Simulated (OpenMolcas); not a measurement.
# Ir⁵⁺ among point charges: CASSCF and CASPT2 levels and susceptibility

Aim: the splitting of the states of Ir⁵⁺ in the field of 2 point charges, its lowest levels with spin-orbit coupling and its magnetic susceptibility.

Program: OpenMolcas 26.06. Level of theory: state-averaged CASSCF and CASPT2, spin-orbit coupling by RASSI with atomic mean-field integrals. These are calculated values, not measurements, unless marked.

### Step 1. Starting point

```
Species                           : Ir⁵⁺ (iridium, Z = 77, 72 electrons)
Basis                             : ANO-RCC-VDZP [7s6p4d2f], 59 functions
Scalar Hamiltonian                : DKH2, point nucleus
Inactive shells                   : 1s 2s 2p 3s 3p 3d 4s 4p 4d 4f 5s 5p
Active space                      : 4 electrons in 5 orbitals (5d)
Some configurations of this space : 5d⁴
Orbitals                          : optimised for each spin and parity, averaged over all roots
```

Outer shells as boxes (Hund's rule):

5d4
```
5d [↑ ][↑ ][↑ ][↑ ][  ]
```

The ion sits among 2 point charges of -2 e arranged as a linear pair (D∞h), 2.19 Å from the ion.

The work runs as a chain of OpenMolcas steps in one folder; each step below is one input file. Labels, J, g values, rates, χT and fits are worked out afterwards by a script from the matrices that RASSI stores. The input lists half of the charges; inversion (Group=XYZ) makes the rest.

### Step 2. Basis and integrals

a.inp

```
&GATEWAY
Coord
1

Ir 0.0 0.0 0.0
Basis=ANO-RCC-VDZP
Group=XYZ
NoMove
AngMom=0.0 0.0 0.0
AMFI
XField
1 Angstrom 0
0.000000 0.000000 2.190000 -2.000000
&SEWARD
```

Launch:

```sh
> OMP_NUM_THREADS=1 MOLCAS_MEM=1689 MOLCAS_PROJECT=a pymolcas a.inp > a.log
```

Standard output:

```text
Basis set label: IR.ANO-RCC...7S6P4D2F.

      Electronic valence basis set:
      ------------------
      Associated Effective Charge  77.000000 au
      Associated Actual Charge     77.000000 au
      Nuclear Model: Point charge

      Shell  nPrim  nBasis  Cartesian Spherical Contaminant
         s      24       7        X
         p      21       6        X
         d      15       4                 X
         f      11       2                 X
                  Relativistic Douglas-Kroll-Hess integrals:
                    - DKH order of Hamiltonian: 2
                    - DKH order of Properties : 0
                  Atomic mean-field integrals
```

### Step 3. Reference wave functions, quintets of even parity, 5 roots

a.inp

```
&RASSCF
FileOrb=start.orb
Symmetry=1
Spin=5
nActEl=4 0 0
Inactive=15 19
Ras2=5 0
CIRoot=5 5 1
SDav=5
CIMx=300
Iter=120 100
PrWF=0.3
OrbListing=Nothing
MaxOrb=0
>>> COPY $Project.JobIph JOB001
```

Launch:

```sh
> OMP_NUM_THREADS=1 MOLCAS_MEM=1689 MOLCAS_PROJECT=a pymolcas a.inp > a.log
```

start.orb holds the contracted functions of the basis, ordered by shell, or the orbitals of the step before.

Standard output, shortened:

```text
[...]
      Number of active orbitals                  5
[...]
      Spin quantum number                      2.0
[...]
      Active orbitals                            5   0
[...]
      Number of CSFs                             5
      Number of root(s) required                 5
[...]
      Convergence after  7 iterations
[...]
      Natural orbitals and occupation numbers for root  1
      sym 1:   1.000000   1.000000   0.000000   1.000000   1.000000
      Natural orbitals and occupation numbers for root  2
      sym 1:   1.000000  -0.000000   1.000000   1.000000   1.000000
      Natural orbitals and occupation numbers for root  3
      sym 1:   1.000000   1.000000   1.000000   0.000000   1.000000
::    RASSCF root number  1 Total energy: -17810.04699915
::    RASSCF root number  2 Total energy: -17810.02306465
::    RASSCF root number  3 Total energy: -17810.02306465
::    RASSCF root number  4 Total energy: -17809.97604910
::    RASSCF root number  5 Total energy: -17809.97604910
```

### Step 4. CASSCF: triplets of even parity, 45 roots

a.inp

```
&RASSCF
FileOrb=start.orb
Symmetry=1
Spin=3
nActEl=4 0 0
Inactive=15 19
Ras2=5 0
CIRoot=45 45 1
SDav=45
CIMx=300
Iter=120 100
PrWF=0.3
OrbListing=Nothing
MaxOrb=0
>>> COPY $Project.JobIph JOB002
```

Launch:

```sh
> OMP_NUM_THREADS=1 MOLCAS_MEM=1689 MOLCAS_PROJECT=a pymolcas a.inp > a.log
```

Standard output, shortened:

```text
[...]
      Number of active orbitals                  5
[...]
      Spin quantum number                      1.0
[...]
      Active orbitals                            5   0
[...]
      Number of CSFs                            45
      Number of root(s) required                45
[...]
      Convergence after  7 iterations
[...]
      Natural orbitals and occupation numbers for root  1
      sym 1:   1.247400   1.247400   0.173159   0.666021   0.666021
      Natural orbitals and occupation numbers for root  2
      sym 1:   1.247400   1.247400   0.173159   0.666021   0.666021
      Natural orbitals and occupation numbers for root  3
      sym 1:   0.993351   1.000000   0.013298   1.000000   0.993351
::    RASSCF root number  1 Total energy: -17809.95775849
::    RASSCF root number  2 Total energy: -17809.95775849
::    RASSCF root number  3 Total energy: -17809.95165132
[...]
::    RASSCF root number 27 Total energy: -17809.87957644
::    RASSCF root number 28 Total energy: -17809.87957644
::    RASSCF root number 29 Total energy: -17809.87482381
::    RASSCF root number 30 Total energy: -17809.87482381
```

### Step 5. CASSCF: singlets of even parity, 50 roots

a.inp

```
&RASSCF
FileOrb=start.orb
Symmetry=1
Spin=1
nActEl=4 0 0
Inactive=15 19
Ras2=5 0
CIRoot=50 50 1
SDav=50
CIMx=300
Iter=120 100
PrWF=0.3
OrbListing=Nothing
MaxOrb=0
>>> COPY $Project.JobIph JOB003
```

Standard output, shortened:

```text
[...]
      Number of active orbitals                  5
[...]
      Spin quantum number                      0.0
[...]
      Active orbitals                            5   0
[...]
      Number of CSFs                            50
      Number of root(s) required                50
[...]
      Convergence after  7 iterations
[...]
      Natural orbitals and occupation numbers for root  1
      sym 1:   1.000000   1.000000  -0.000000   1.000000   1.000000
      Natural orbitals and occupation numbers for root  2
      sym 1:   1.000000   1.000000   0.000000   1.000000   1.000000
      Natural orbitals and occupation numbers for root  3
      sym 1:   1.273814   0.606820   0.238733   0.606820   1.273814
::    RASSCF root number  1 Total energy: -17809.91470105
::    RASSCF root number  2 Total energy: -17809.91470105
::    RASSCF root number  3 Total energy: -17809.90832148
[...]
::    RASSCF root number 27 Total energy: -17809.84835285
::    RASSCF root number 28 Total energy: -17809.83149184
::    RASSCF root number 29 Total energy: -17809.83149184
::    RASSCF root number 30 Total energy: -17809.80988782
```

### Step 6. State interaction with spin-orbit coupling

a.inp

```
&RASSI
NrOfJobIphs=3 5 45 50
1 2 3 4 5
1 2 3 4 5 6 7 8 9 10 11 12 13 14 15 16 17 18 19 20 21 22 23 24 25 26 27
28 29 30 31 32 33 34 35 36 37 38 39 40 41 42 43 44 45
1 2 3 4 5 6 7 8 9 10 11 12 13 14 15 16 17 18 19 20 21 22 23 24 25 26 27
28 29 30 31 32 33 34 35 36 37 38 39 40 41 42 43 44 45 46 47 48 49 50
IphNames
JOB001
JOB002
JOB003
EJob
SpinOrbit
DIPRint=1.0
SOCoupling=1000.0
Subsets=2
Property=9
'ANGMOM' 1 'ANGMOM' 2 'ANGMOM' 3 'MLTPL  1' 1 'MLTPL  1' 2 'MLTPL  1' 3
'AMFI' 1 'AMFI' 2 'AMFI' 3
SOProperty=3
'ANGMOM' 1 'ANGMOM' 2 'ANGMOM' 3
```

Launch:

```sh
> OMP_NUM_THREADS=1 MOLCAS_MEM=1689 MOLCAS_PROJECT=a pymolcas a.inp > a.log
```

Standard output, shortened:

```text
SPIN-FREE ENERGIES:
  (Shifted by EMIN (a.u.) =     -17810.0469991459)
 SF State       Relative EMIN(au)   Rel lowest level(eV)    D:o, cm**(-1)      L_eff
     1             0.0000000000        0.0000000000              0.0000         2.0
     2             0.0239344913        0.6512906878           5253.0137         2.0
     3             0.0239344913        0.6512906878           5253.0137         2.0
     4             0.0709500502        1.9306492202          15571.7361         2.0
     5             0.0709500502        1.9306492202          15571.7361         2.0
     6             0.0892406556        2.4283619494          19586.0600         4.4
     7             0.0892406556        2.4283619494          19586.0600         4.4
     8             0.0953478278        2.5945465699          20926.4294         4.7
     9             0.0953478278        2.5945465699          20926.4294         4.7
    10             0.0995557499        2.7090499631          21849.9615         3.1
[...]
Eigenvalues of complex Hamiltonian:
   -----------------------------------
  (Shifted by EMIN (a.u.) =     -17810.0469991459)
 SO State       Relative EMIN(au)   Rel lowest level(eV)    D:o, cm**(-1)     J-value
     1            -0.0522912646        0.0000000000              0.0000         0.7
     2            -0.0367987606        0.4215725094           3400.2116         1.1
     3            -0.0367987606        0.4215725093           3400.2116         1.1
     4            -0.0211447855        0.8475388736           6835.8620         1.7
     5            -0.0211447855        0.8475388736           6835.8620         1.7
     6            -0.0065627927        1.2443351105          10036.2395         1.8
     7             0.0010222749        1.4507353153          11700.9694         2.2
     8             0.0010222749        1.4507353153          11700.9694         2.2
     9             0.0057440828        1.5792222524          12737.2865         3.1
    10             0.0076282905        1.6304941582          13150.8223         2.1
    11             0.0076282905        1.6304941582          13150.8223         2.1
[...]
```

These steps took 27 s in all on 1 thread, shared host.

Spin-free states, with their symmetry labels:

```tsv
state	degeneracy	E (cm-1)	free-ion L (%)
5Sigma	1	0	D (100)
5Pi	2	5253	D (100)
5Delta	2	15572	D (100)
3Phi	2	19586	H (54)
3Gamma	2	20926	H (71)
3Pi	2	21850	G (30)
3Delta	2	22423	H (47)
3Sigma	1	23861	P (49)
3Delta	2	24460	F (62)
3H	2	25092	H (100)
3Sigma	1	26380	G (73)
3Pi	2	26496	H (49)
3Sigma	1	28605	H (93)
1I	2	29036	I (100)
3Phi	2	29917	F (88)
3Pi	2	30403	P (62)
1Sigma	1	30436	G (68)
1Pi	2	31621	G (69)
1Phi	2	33192	F (55)
3Pi	2	33270	F (44)
1Delta	2	33941	G (71)
1H	2	34254	I (100)
3Sigma	1	34494	P (50)
1Sigma	1	36288	S (53)
```

With spin-orbit coupling:

```csv
E (cm-1),Degeneracy,2S+1,g
0.0,1,5,
3400,2,5,0.00 0.00 3.87
6836,2,5,0.00 0.00 7.44
10036,1,5,
11701,2,5,0.00 0.00 4.32
12737,1,5,
13151,2,5,0.00 0.00 8.91
13688,2,5,0.00 0.00 5.83
13812,2,5,0.00 0.00 3.26
18135,1,5,
18570,1,5,
21040,2,3,0.00 0.00 6.92
21176,2,3,0.00 0.00 8.86
21843,2,5,0.00 0.00 0.44
22281,2,3,0.00 0.00 4.96
23621,2,5,0.00 0.00 3.94
25074,2,5,0.00 0.00 7.19
25164,1,3,
26032,2,3,0.00 0.00 2.56
26556,2,3,0.00 0.00 10.28
28149,2,3,0.00 0.00 3.80
29001,2,3,0.00 0.00 2.11
29107,2,3,0.00 0.00 11.50
29475,2,3,0.00 0.00 9.01
```

The table of states holds 24 of 58 computed; the rest, higher up, is left out. Principal g values are given for doublets only; a zero marks a field direction without first-order Zeeman splitting.

Powder χT (cm³ K/mol): 0.00 at 2 K, 0.00 at 5 K, 0.00 at 10 K, 0.01 at 20 K, 0.02 at 50 K, 0.03 at 100 K, 0.05 at 150 K, 0.06 at 200 K, 0.08 at 250 K, 0.10 at 300 K.

(Part 1 of 2 ends here.)
